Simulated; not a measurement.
# GaP: normal modes and further scans

This session takes GaP and sets out to get the zone-centre phonons and freeze in mode 4 at growing amplitude.

Program: an electronic-structure code. Level of theory: DFT PBE, scalar-relativistic, plane waves, PAW. These are calculated values, not measurements.

3 further runs of the same task are left out: 3 set aside as unsound or not needed.

### 1 The system as given

The structure is cubic, space group F-43m (No. 216). Conventional cell: a = 5.505 Å, b = 5.505 Å, c = 5.505 Å, α = 90.00°, β = 90.00°, γ = 90.00°. Ga (site symmetry -43m) is surrounded by 4 P at 2.38 Å. P (site symmetry -43m) has 4 Ga at 2.38 Å as nearest neighbours.

Structure file:

```
CELL_PARAMETERS angstrom
0.00000 2.75254 2.75254
2.75254 0.00000 2.75254
2.75254 2.75254 0.00000
ATOMIC_POSITIONS crystal
Ga 0.00000 0.00000 0.00000
P 0.75000 0.75000 0.75000
```

This cell was relaxed beforehand with the same method: volume 20.85 Å³/atom, gap on the mesh 1.58 eV.

### 2 The reference cell

Reference values: F = -4539.5574 eV; pressure 0.04 GPa; largest force 0.000 eV/Å; gap on the mesh 1.58 eV. It was computed beforehand with the settings of the runs below.

### 3 Harmonic modes of this cell

Contents of input.yaml:

```yaml
crystal:
  lattice:
    - [0.0, 2.7525368124, 2.7525368124]
    - [2.7525368124, 0.0, 2.7525368124]
    - [2.7525368124, 2.7525368124, 0.0]
  atoms:
    - { symbol: Ga, position: [0.0, 0.0, 0.0] }
    - { symbol: P, position: [0.75, 0.75, 0.75] }
basis:
  ecutwfc: 420
kpoints:
  mp_grid: { grid: [8, 8, 8] }
hamiltonian:
  xc: pbe
scf:
  occupations: { method: gaussian, width: 0.05 }
output:
  eigenvalues: true
phonons:
  method: fd
  supercell: [1, 1, 1]
  amplitude: 0.02
  eigenvectors: true
  dielectric: false
```

Launch:

```bash
dft run input.yaml --threads 2 --pin off --max-ram 5120MiB --backend cpu --events-out ev --progress --plain --runs-dir out
```

Standard output, shortened:

```text
Warning: RAYON_NUM_THREADS=2 ignored (pool sized by the plan → 2); use --threads N
[...]
Pseudopotentials: kind: paw
Pseudopotential: Ga, paw, valence charge 13, recommended cutoff 420 eV (normal), Ga.paw
Pseudopotential: P, paw, valence charge 5, recommended cutoff 420 eV (normal), P.paw
Functional definition: PBE
[...]
Crystal: 2 atoms, lattice volume = 41.709 Å³
Basis set: ecut = 420 eV, 869 PW (Γ), exchange–correlation on 54×54×54 points (8 copies of the dense FFT grid, shifted against one another)
Bands: 13, of which v1, the nominal top of the filled ones, is band 9 counted from 1 (8 counted from 0)
Symmetry: 24 space group operations
k-points: 29 of 512 (time reversal used)
[...]
SCF iter   1: F=—  HF=-4539.558280 eV  |F-HF|=—  |Δ(HF+E_count)|=         —  Δρ=1.57e-3  dr2=1.43e-3  ethr=1.77e-3  ⟨swp⟩=6.3  Hψ=2461  notcnv=0
[...]
Symmetry: 4 space group operations
[...]
SCF iter   7: F=-4539.555514 eV  HF=-4539.555514 eV  |F-HF|=9.09e-12  |Δ(HF+E_count)|=  8.19e-11  Δρ=2.30e-7  dr2=1.15e-11  ethr=1.00e-12  ⟨swp⟩=5.1  Hψ=4552  notcnv=0
[...]
SCF converged after 8 iterations
Free energy (F): -4539.557390 eV
[...]
E sigma→0 (E₀):  -4539.557390 eV
Fermi energy:    7.505040 eV
[...]
--- Forces (eV/Å), atoms counted from 1 ---
  atom   1  Ga    -0.00000000     0.00000000     0.00000000
  atom   2  P      0.00000000    -0.00000000     0.00000000
[...]
--- Band table (eV; the first three rows and the last of 29) ---
  k-point 0: bands = ["-7.7708", "-7.7708", "-7.7708", "-7.6801", "-7.6801", "-5.5574", "6.7137", "6.7137", "6.7137", "8.2965", "10.6057", "10.6057", "10.6057"]
[...]
--- Phonons: 2 displaced members + reference (amplitude 0.02 Å, Σ member SCF iterations 13) ---
  symmetry images taken by strict's conditions (phonons.symmetry_images: auto; settled by no image being taken that strict refuses)
  ASR residual: 3.460e-4 → 0.000e0 eV/Å²; symmetrization residual: 8.905e-6 eV/Å²
  largest component of a force at the reference: 3.0e-16 eV/Å
  ASR residual per site (eV/Å²): 3.46e-4 5.40e-5
  Γ frequencies (cm⁻¹): 0.00 0.00 0.00 344.83 344.83 344.83
  density of states and harmonic sums: on the 19×19×19 q-mesh, interpolated from the force constants of a 1×1×1 supercell (no non-analytic term)
  largest difference from the sums on the solved wave vectors: F 4.27e-1 eV, S 6.86e-4 and C_V 2.58e-4 eV/K
[...]
```

Run time: 6.5 s. Hardware: 2 threads of Intel Xeon Platinum 8488C (Sapphire Rapids), shared host; peak memory 0.43 GiB.

Wavenumbers in cm⁻¹, from the file of eigenvectors (i: imaginary; no LO–TO term): 1: 0, 2: 0, 3: 0, 4: 345, 5: 345, 6: 345. Three modes near zero are the rigid translations.

### 4 Next: freezing in a mode

Mode 4 of the phonon run on this cell, counted from the lowest, is frozen in: each atom moves by x times its row below, so x is the largest displacement.

```
atom     ux     uy      uz
 Ga1  0.000  0.000  -0.444
  P2  0.000  0.000   1.000
```

### 5 Point x = -0.300 Å

Contents of input.yaml:

```yaml
crystal:
  lattice:
    - [0.0, 2.7525368124, 2.7525368124]
    - [2.7525368124, 0.0, 2.7525368124]
    - [2.7525368124, 2.7525368124, 0.0]
  atoms:
    - { symbol: Ga, position: [0.0242089534, 0.0242089534, -0.0242089534] }
    - { symbol: P, position: [0.695504816, 0.695504816, 0.804495184] }
basis:
  ecutwfc: 420
kpoints:
  mp_grid: { grid: [8, 8, 8] }
hamiltonian:
  xc: pbe
scf:
  occupations: { method: gaussian, width: 0.05 }
output:
  forces: true
  stress: true
  eigenvalues: true
```

Launch:

```bash
dft run input.yaml --threads 2 --pin off --max-ram 5120MiB --backend cpu --events-out ev --progress --plain --runs-dir out
```

Standard output, shortened:

```text
Warning: RAYON_NUM_THREADS=2 ignored (pool sized by the plan → 2); use --threads N
[...]
[... 4 set-up lines as earlier in the session ...]
[...]
Crystal: 2 atoms, lattice volume = 41.709 Å³
Basis set: ecut = 420 eV, 869 PW (Γ), exchange–correlation on 54×54×54 points (8 copies of the dense FFT grid, shifted against one another)
Bands: 13, of which v1, the nominal top of the filled ones, is band 9 counted from 1 (8 counted from 0)
[... 1 set-up line as earlier in the session ...]
Space group: Imm2 (ITA 44), of the structure as read, at distance tolerance 3.5e-5 Å
k-points: 95 of 512 (time reversal used)
[...]
SCF iter   1: F=—  HF=-4538.744799 eV  |F-HF|=—  |Δ(HF+E_count)|=         —  Δρ=1.30e-3  dr2=5.84e-4  ethr=1.77e-3  ⟨swp⟩=6.2  Hψ=8081  notcnv=0
[...]
SCF iter   6: F=-4538.744665 eV  HF=-4538.744665 eV  |F-HF|=5.49e-10  |Δ(HF+E_count)|=   1.06e-7  Δρ=3.28e-6  dr2=2.97e-9  ethr=4.44e-10  ⟨swp⟩=4.1  Hψ=6202  notcnv=0
[...]
SCF converged after 6 iterations
Free energy (F): -4538.744665 eV
[...]
E sigma→0 (E₀):  -4538.744584 eV
Entropy (-TS):   -0.000162 eV (-0.081 meV/atom)
Fermi energy:    7.327346 eV
[...]
--- Forces (eV/Å), atoms counted from 1 ---
  atom   1  Ga    -0.00000000    -0.00000000    -3.44409944
  atom   2  P      0.00000000    -0.00000000     3.44408055
[...]
--- Stress (GPa, compression-positive) ---
        7.949596     -11.773801       0.000000
      -11.773801       7.949596       0.000000
        0.000000       0.000000       1.176677
  P = ⅓ Tr σ = 5.6920 GPa (56.920 kbar)
--- Band table (eV; the first three rows and the last of 95) ---
  k-point 0: bands = ["-8.2780", "-8.1656", "-8.0661", "-8.0268", "-8.0180", "-5.5624", "5.1781", "7.0321", "7.3168", "8.2833", "10.2853", "10.6555", "11.6631"]
[...]
```

Run time: 3 s. Hardware: 2 threads of Intel Xeon Platinum 8488C (Sapphire Rapids), shared host; peak memory 0.4 GiB.

### 6 Variant: occupations.method cold, occupations.width 0.025

Changes to input.yaml since step 5:

```diff
@@ -15,6 +15,6 @@
 scf:
-  occupations: { method: gaussian, width: 0.05 }
+  occupations: { method: cold, width: 0.025 }
 output:
   forces: true
+  eigenvalues: true
   stress: true
-  eigenvalues: true
```

Launch:

```bash
dft run input.yaml --threads 2 --pin off --max-ram 5120MiB --backend cpu --events-out ev --progress --plain --runs-dir out
```

Standard output, shortened:

```text
Warning: RAYON_NUM_THREADS=2 ignored (pool sized by the plan → 2); use --threads N
[...]
[... 4 set-up lines as earlier in the session ...]
[...]
Crystal: 2 atoms, lattice volume = 41.709 Å³
Basis set: ecut = 420 eV, 869 PW (Γ), exchange–correlation on 54×54×54 points (8 copies of the dense FFT grid, shifted against one another)
Bands: 13, of which v1, the nominal top of the filled ones, is band 9 counted from 1 (8 counted from 0)
[... 2 set-up lines as earlier in the session ...]
k-points: 95 of 512 (time reversal used)
[...]
SCF iter   1: F=—  HF=-4538.744677 eV  |F-HF|=—  |Δ(HF+E_count)|=         —  Δρ=1.30e-3  dr2=5.79e-4  ethr=1.77e-3  ⟨swp⟩=6.3  Hψ=8314  notcnv=0
[...]
Free energy (F): -4538.744550 eV
[...]
E sigma→0 (E₀):  -4538.744549 eV
Entropy (-TS):   -0.000004 eV (-0.002 meV/atom)
Fermi energy:    7.317482 eV
Step filling:    the computed levels leave a gap of 0.0027 eV = 0.1 smearing widths at the electron count; against every level under it full and every level over it empty, smearing changes F+E_penalty+E_count by -0.013 meV and its σ→0 estimate by -0.012 meV
[...]
--- Forces (eV/Å), atoms counted from 1 ---
  atom   1  Ga    -0.00000000    -0.00000000    -3.44722948
  atom   2  P      0.00000000    -0.00000000     3.44728209
[...]
--- Stress (GPa, compression-positive) ---
        7.948339     -11.752905       0.000000
      -11.752905       7.948339       0.000000
        0.000000       0.000000       1.180883
  P = ⅓ Tr σ = 5.6925 GPa (56.925 kbar)
--- Band table (eV; the first three rows and the last of 95) ---
  k-point 0: bands = ["-8.2780", "-8.1657", "-8.0662", "-8.0269", "-8.0180", "-5.5620", "5.1784", "7.0327", "7.3177", "8.2839", "10.2853", "10.6558", "11.6634"]
[...]
```

It took 2.5 s on 2 threads of Intel Xeon Platinum 8488C (Sapphire Rapids), shared host; peak memory 0.4 GiB.

```
    run     ending       energy change  pressure (GPa)  gap (eV)  force (eV/Å)  cycles   time
 step 5  converged                   0             5.7      0.00          3.44       6    3 s
variant  converged  0.0 meV/atom (σ→0)             5.7      0.00          3.45       6  2.5 s
```

Changing the smearing leaves the energy as it was (0.0 meV/atom).

### 7 At x = 0.225 Å

Changes to input.yaml since step 5:

```diff
@@ -6,4 +6,4 @@
   atoms:
-    - { symbol: Ga, position: [0.0242089534, 0.0242089534, -0.0242089534] }
-    - { symbol: P, position: [0.695504816, 0.695504816, 0.804495184] }
+    - { symbol: Ga, position: [-0.0181567151, -0.0181567151, 0.0181567151] }
+    - { symbol: P, position: [0.790871388, 0.790871388, 0.709128612] }
 basis:
@@ -20 +20,5 @@
   eigenvalues: true
+  write_density: true
+  write_potential: true
+  elf: true
+  volumetric_format: npy
```

Launch:

```bash
dft run input.yaml --threads 2 --pin off --max-ram 5120MiB --backend cpu --events-out ev --progress --plain --runs-dir out
```

Standard output, shortened:

```text
[...]
SCF converged after 7 iterations
Free energy (F): -4539.083836 eV
[...]
E sigma→0 (E₀):  -4539.083836 eV
Entropy (-TS):   -0.000000 eV (-0.000 meV/atom)
Fermi energy:    7.461290 eV
[...]
--- Forces (eV/Å), atoms counted from 1 ---
  atom   1  Ga    -0.00000000     0.00000000     2.78344057
  atom   2  P      0.00000000     0.00000000    -2.78342043
[...]
--- Stress (GPa, compression-positive) ---
        4.609194       8.615139       0.000000
        8.615139       4.609194       0.000000
        0.000000       0.000000       0.728136
  P = ⅓ Tr σ = 3.3155 GPa (33.155 kbar)
--- Band table (eV; the first three rows and the last of 95) ---
  k-point 0: bands = ["-8.0696", "-8.0156", "-7.9396", "-7.8888", "-7.8808", "-5.5603", "5.5845", "6.9117", "7.3107", "8.2853", "10.3991", "10.4779", "11.3638"]
[...]
```

Wall time 4 s (2 threads of Intel Xeon Platinum 8488C (Sapphire Rapids), shared host); peak memory 0.4 GiB.

Axes a, b and c in the maps are those of this run's conventional cell (a, b, c = 3.893, 3.893, 5.505 Å).

Density in a lattice plane of the grid's cell (edges 3.89 and 5.51 Å, at 0.000 of the third edge), which holds Ga and P.

Values in e/Å³, 12 rows by 8 columns:
```
 3.41  0.93  0.22  0.11  0.09  0.11  0.22  0.96
 0.31  0.21  0.09  0.04  0.03  0.04  0.09  0.21
 0.11  0.09  0.05  0.02  0.02  0.02  0.05  0.09
 0.06  0.05  0.03  0.02  0.02  0.02  0.03  0.05
 0.03  0.03  0.03  0.04  0.04  0.04  0.03  0.03
 0.02  0.03  0.05  0.08  0.11  0.08  0.04  0.03
 0.02  0.04  0.10  0.23  0.33  0.23  0.10  0.04
 0.05  0.08  0.23  0.54  0.67  0.54  0.23  0.08
 0.14  0.20  0.45  0.54  0.14  0.54  0.45  0.20
 0.70  0.52  0.66  0.69  0.16  0.69  0.66  0.51
15.31  2.47  0.65  0.70  0.63  0.70  0.64  2.50
46.81  5.76  0.48  0.30  0.27  0.30  0.47  5.77
```
Columns run along the first of these edges and rows up along the second, over one cell in 8 and 12 even steps from the bottom left corner. Atoms in the plane (fractional): Ga at (0.00, 0.02), P at (0.50, 0.21).

ELF in the same plane.

Ten even steps from ' ' (0.00) to '@' (0.88):
```
    ..::--==++++==++++==--::..  
..::::::::::::::::::::::::::::::
::::::::::....      ....::::::::
::::::::..              ..::::::
::::::..                  ..::::
......                      ....
                                
                                
            ..........          
          ..::--==--::..        
        ::==++######++==::      
      ::==**%%%%@@%%%%**==::    
    ..--++##%%%%@@%%%%##++--..  
....--++####**++==++**####++--..
::--++##%%##--      --##%%##++--
::--==##@@%%==      ==%%@@##==--
::::--**@@@@##::  ::##@@@@**--::
  ..::==##@@@@##++##@@@@##==::..
..  ..--++%%@@%%%%%%@@%%++--..  
::    ::==**##########**==::..  
```
Columns run along the first of these edges and rows up along the second, over one cell in 16 and 20 even steps from the bottom left corner. Atoms in the plane (fractional): Ga at (0.00, 0.02), P at (0.50, 0.21).

Both are smooth fields of the valence electrons: close to the nuclei they are not physical.

The highest ELF values outside the cores: 0.91 on the P–Ga line, 0.9 Å from P.

### 8 Changed: mp_grid.shift [0.5, 0.5, 0.5], dr2_threshold 1.0e-05

Changes to input.yaml since step 7:

```diff
@@ -11,3 +11,3 @@
 kpoints:
-  mp_grid: { grid: [8, 8, 8] }
+  mp_grid: { grid: [8, 8, 8], shift: [0.5, 0.5, 0.5] }
 hamiltonian:
@@ -16,9 +16,6 @@
   occupations: { method: gaussian, width: 0.05 }
+  convergence: { dr2_threshold: 1.0e-05 }
 output:
   forces: true
+  eigenvalues: true
   stress: true
-  eigenvalues: true
-  write_density: true
-  write_potential: true
-  elf: true
-  volumetric_format: npy
```

Launch:

```bash
dft run input.yaml --threads 2 --pin off --max-ram 5120MiB --backend cpu --events-out ev --progress --plain --runs-dir out
```

Standard output, shortened:

```text
Warning: crystal.symmetry: narrowed to the stabiliser of the k-point mesh — unitary ops 4 → 2; excluded 2 operations that carry a point of the 8×8×8 mesh (shift [0.5, 0.5, 0.5]) off the mesh (the run samples exactly the mesh kpoints.mp_grid names, as under crystal.symmetry.detect: false, [...]
Warning: scf.convergence.dr2_threshold = 1e-5 eV is looser than this run's default, which is 1e-7 eV or tighter. The error in the forces grows as the threshold's square root, so leave the key out unless less accurate forces are enough
Warning: output.stress: scf.convergence.dr2_threshold = 1e-5 eV is looser than the 2e-10 eV advised for a printed stress (1e-10 eV for each atom of the cell: 2). What an SCF threshold leaves in a stress goes as its square root, and in the free energy as the threshold itself, and one [...]
Warning: RAYON_NUM_THREADS=2 ignored (pool sized by the plan → 2); use --threads N
[...]
[... 4 set-up lines as earlier in the session ...]
[...]
Crystal: 2 atoms, lattice volume = 41.709 Å³
Basis set: ecut = 420 eV, 869 PW (Γ), exchange–correlation on 54×54×54 points (8 copies of the dense FFT grid, shifted against one another)
Bands: 13, of which v1, the nominal top of the filled ones, is band 9 counted from 1 (8 counted from 0)
Symmetry: 2 space group operations
k-points: 144 of 512 (time reversal used)
[...]
SCF iter   1: F=—  HF=-4539.087854 eV  |F-HF|=—  |Δ(HF+E_count)|=         —  Δρ=1.53e-3  dr2=9.01e-4  ethr=1.77e-3  ⟨swp⟩=6.1  Hψ=12425  notcnv=0
[...]
SCF iter   6: F=-4539.086444 eV  HF=-4539.086444 eV  |F-HF|=2.45e-7  |Δ(HF+E_count)|=   2.80e-8  Δρ=3.23e-5  dr2=2.14e-7  ethr=6.23e-9  ⟨swp⟩=3.9  Hψ=8876  notcnv=0
[...]
SCF converged after 6 iterations
Free energy (F): -4539.086444 eV
[...]
E sigma→0 (E₀):  -4539.086444 eV
Fermi energy:    7.587500 eV
[...]
--- Forces (eV/Å), atoms counted from 1 ---
  atom   1  Ga     0.00089944     0.00089944     2.78285926
  atom   2  P     -0.00089879    -0.00089879    -2.78284161
[...]
--- Stress (GPa, compression-positive) ---
        4.625698       8.635132      -0.012915
        8.635132       4.625698      -0.012915
       -0.012915      -0.012915       0.714895
  P = ⅓ Tr σ = 3.3221 GPa (33.221 kbar)
--- Band table (eV; the first three rows and the last of 144) ---
  k-point 0: bands = ["-8.0686", "-8.0151", "-7.9383", "-7.8888", "-7.8809", "-5.5141", "5.2212", "6.6947", "7.2477", "8.6665", "10.4500", "10.5574", "11.4414"]
[...]
```

Run time: 3.6 s. Hardware: 2 threads of Intel Xeon Platinum 8488C (Sapphire Rapids), shared host; peak memory 0.42 GiB.

```
    run     ending  energy change  pressure (GPa)  gap (eV)  force (eV/Å)  cycles   time
 step 7  converged              0             3.3      0.30          2.78       7    4 s
variant  converged  -1.3 meV/atom             3.3      0.68          2.78       6  3.6 s
```

Changing the k-point mesh and convergence setting moves the energy by -1.3 meV/atom, and the gap on the mesh goes from 0.30 to 0.68 eV. Sampling errors of the energy have no fixed sign. Of the settings changed, the mesh is the one that moves energies this far. A gap read on a mesh depends on which points the mesh holds, and a coarse mesh shifts the density too.

### 9 At x = -0.150 Å

Contents of input.yaml:

```yaml
crystal:
  lattice:
    - [0.0, 2.7525368124, 2.7525368124]
    - [2.7525368124, 0.0, 2.7525368124]
    - [2.7525368124, 2.7525368124, 0.0]
  atoms:
    - { symbol: Ga, position: [0.0121044767, 0.0121044767, -0.0121044767] }
    - { symbol: P, position: [0.722752408, 0.722752408, 0.777247592] }
basis:
  ecutwfc: 420
kpoints:
  mp_grid: { grid: [8, 8, 8] }
hamiltonian:
  xc: pbe
scf:
  occupations: { method: gaussian, width: 0.05 }
output:
  forces: true
  stress: true
  eigenvalues: true
```

Launch:

```bash
dft run input.yaml --threads 2 --pin off --max-ram 5120MiB --backend cpu --events-out ev --progress --plain --runs-dir out
```

Standard output, shortened:

```text
Warning: RAYON_NUM_THREADS=2 ignored (pool sized by the plan → 2); use --threads N
[...]
[... 4 set-up lines as earlier in the session ...]
[...]
Crystal: 2 atoms, lattice volume = 41.709 Å³
Basis set: ecut = 420 eV, 869 PW (Γ), exchange–correlation on 54×54×54 points (8 copies of the dense FFT grid, shifted against one another)
Bands: 13, of which v1, the nominal top of the filled ones, is band 9 counted from 1 (8 counted from 0)
[... 2 set-up lines as earlier in the session ...]
k-points: 95 of 512 (time reversal used)
[...]
SCF iter   1: F=—  HF=-4539.342738 eV  |F-HF|=—  |Δ(HF+E_count)|=         —  Δρ=1.47e-3  dr2=1.03e-3  ethr=1.77e-3  ⟨swp⟩=6.2  Hψ=8097  notcnv=0
[...]
SCF iter   6: F=-4539.341599 eV  HF=-4539.341599 eV  |F-HF|=6.14e-8  |Δ(HF+E_count)|=   3.44e-7  Δρ=1.95e-5  dr2=8.26e-8  ethr=5.56e-10  ⟨swp⟩=7.0  Hψ=6711  notcnv=0
[...]
SCF converged after 6 iterations
Free energy (F): -4539.341599 eV
[...]
E sigma→0 (E₀):  -4539.341599 eV
Fermi energy:    7.557799 eV
[...]
--- Forces (eV/Å), atoms counted from 1 ---
  atom   1  Ga    -0.00000000    -0.00000000    -1.95249281
  atom   2  P      0.00000000    -0.00000000     1.95249963
[...]
--- Stress (GPa, compression-positive) ---
        2.112774      -5.662291      -0.000000
       -5.662291       2.112774       0.000000
        0.000000       0.000000       0.350043
  P = ⅓ Tr σ = 1.5252 GPa (15.252 kbar)
--- Band table (eV; the first three rows and the last of 95) ---
  k-point 0: bands = ["-7.9083", "-7.8926", "-7.8415", "-7.7776", "-7.7730", "-5.5589", "5.9853", "6.8072", "7.2058", "8.2901", "10.4126", "10.5054", "11.0778"]
[...]
```

Wall time 2.5 s (2 threads of Intel Xeon Platinum 8488C (Sapphire Rapids), shared host); peak memory 0.4 GiB.

### 10 Variant: mixing.algorithm broyden, mixing.beta 0.05

Changes to input.yaml since step 9:

```diff
@@ -16,5 +16,6 @@
   occupations: { method: gaussian, width: 0.05 }
+  mixing: { algorithm: broyden, beta: 0.05 }
 output:
   forces: true
+  eigenvalues: true
   stress: true
-  eigenvalues: true
```

Launch:

```bash
dft run input.yaml --threads 2 --pin off --max-ram 5120MiB --backend cpu --events-out ev --progress --plain --runs-dir out
```

Standard output, shortened:

```text
Warning: RAYON_NUM_THREADS=2 ignored (pool sized by the plan → 2); use --threads N
[...]
[... 4 set-up lines as earlier in the session ...]
[...]
Crystal: 2 atoms, lattice volume = 41.709 Å³
Basis set: ecut = 420 eV, 869 PW (Γ), exchange–correlation on 54×54×54 points (8 copies of the dense FFT grid, shifted against one another)
Bands: 13, of which v1, the nominal top of the filled ones, is band 9 counted from 1 (8 counted from 0)
[... 2 set-up lines as earlier in the session ...]
k-points: 95 of 512 (time reversal used)
[...]
SCF iter   1: F=—  HF=-4539.342737 eV  |F-HF|=—  |Δ(HF+E_count)|=         —  Δρ=1.47e-3  dr2=1.03e-3  ethr=1.77e-3  ⟨swp⟩=6.2  Hψ=8097  notcnv=0
[...]
SCF converged after 10 iterations
Stability not checked: this state was not tested for a lower state beside it, because the mixer in use, unlike msr1, does not test its closes by its own steps (another_mixer; see scf.mixing.algorithm and scf.lower_state_search)
Free energy (F): -4539.341599 eV
[...]
E sigma→0 (E₀):  -4539.341599 eV
Fermi energy:    7.557759 eV
[...]
--- Forces (eV/Å), atoms counted from 1 ---
  atom   1  Ga    -0.00000000    -0.00000000    -1.95239860
  atom   2  P      0.00000000    -0.00000000     1.95241387
[...]
--- Stress (GPa, compression-positive) ---
        2.112558      -5.661700      -0.000000
       -5.661700       2.112558       0.000000
        0.000000       0.000000       0.350077
  P = ⅓ Tr σ = 1.5251 GPa (15.251 kbar)
--- Band table (eV; the first three rows and the last of 95) ---
  k-point 0: bands = ["-7.9076", "-7.8919", "-7.8407", "-7.7768", "-7.7722", "-5.5589", "5.9853", "6.8072", "7.2058", "8.2901", "10.4126", "10.5054", "11.0778"]
[...]
```

It took 3.5 s on 2 threads of Intel Xeon Platinum 8488C (Sapphire Rapids), shared host; peak memory 0.4 GiB.

```
    run     ending  energy change  pressure (GPa)  gap (eV)  force (eV/Å)  cycles   time
 step 9  converged              0             1.5      0.70          1.95       6  2.5 s
variant  converged   0.0 meV/atom             1.5      0.70          1.95      10  3.5 s
```

Same state: the changed mixing leaves the energy within 0.5 meV/atom. Cost: 10 SCF cycles against 6.

(Part 1 of 2 ends here.)
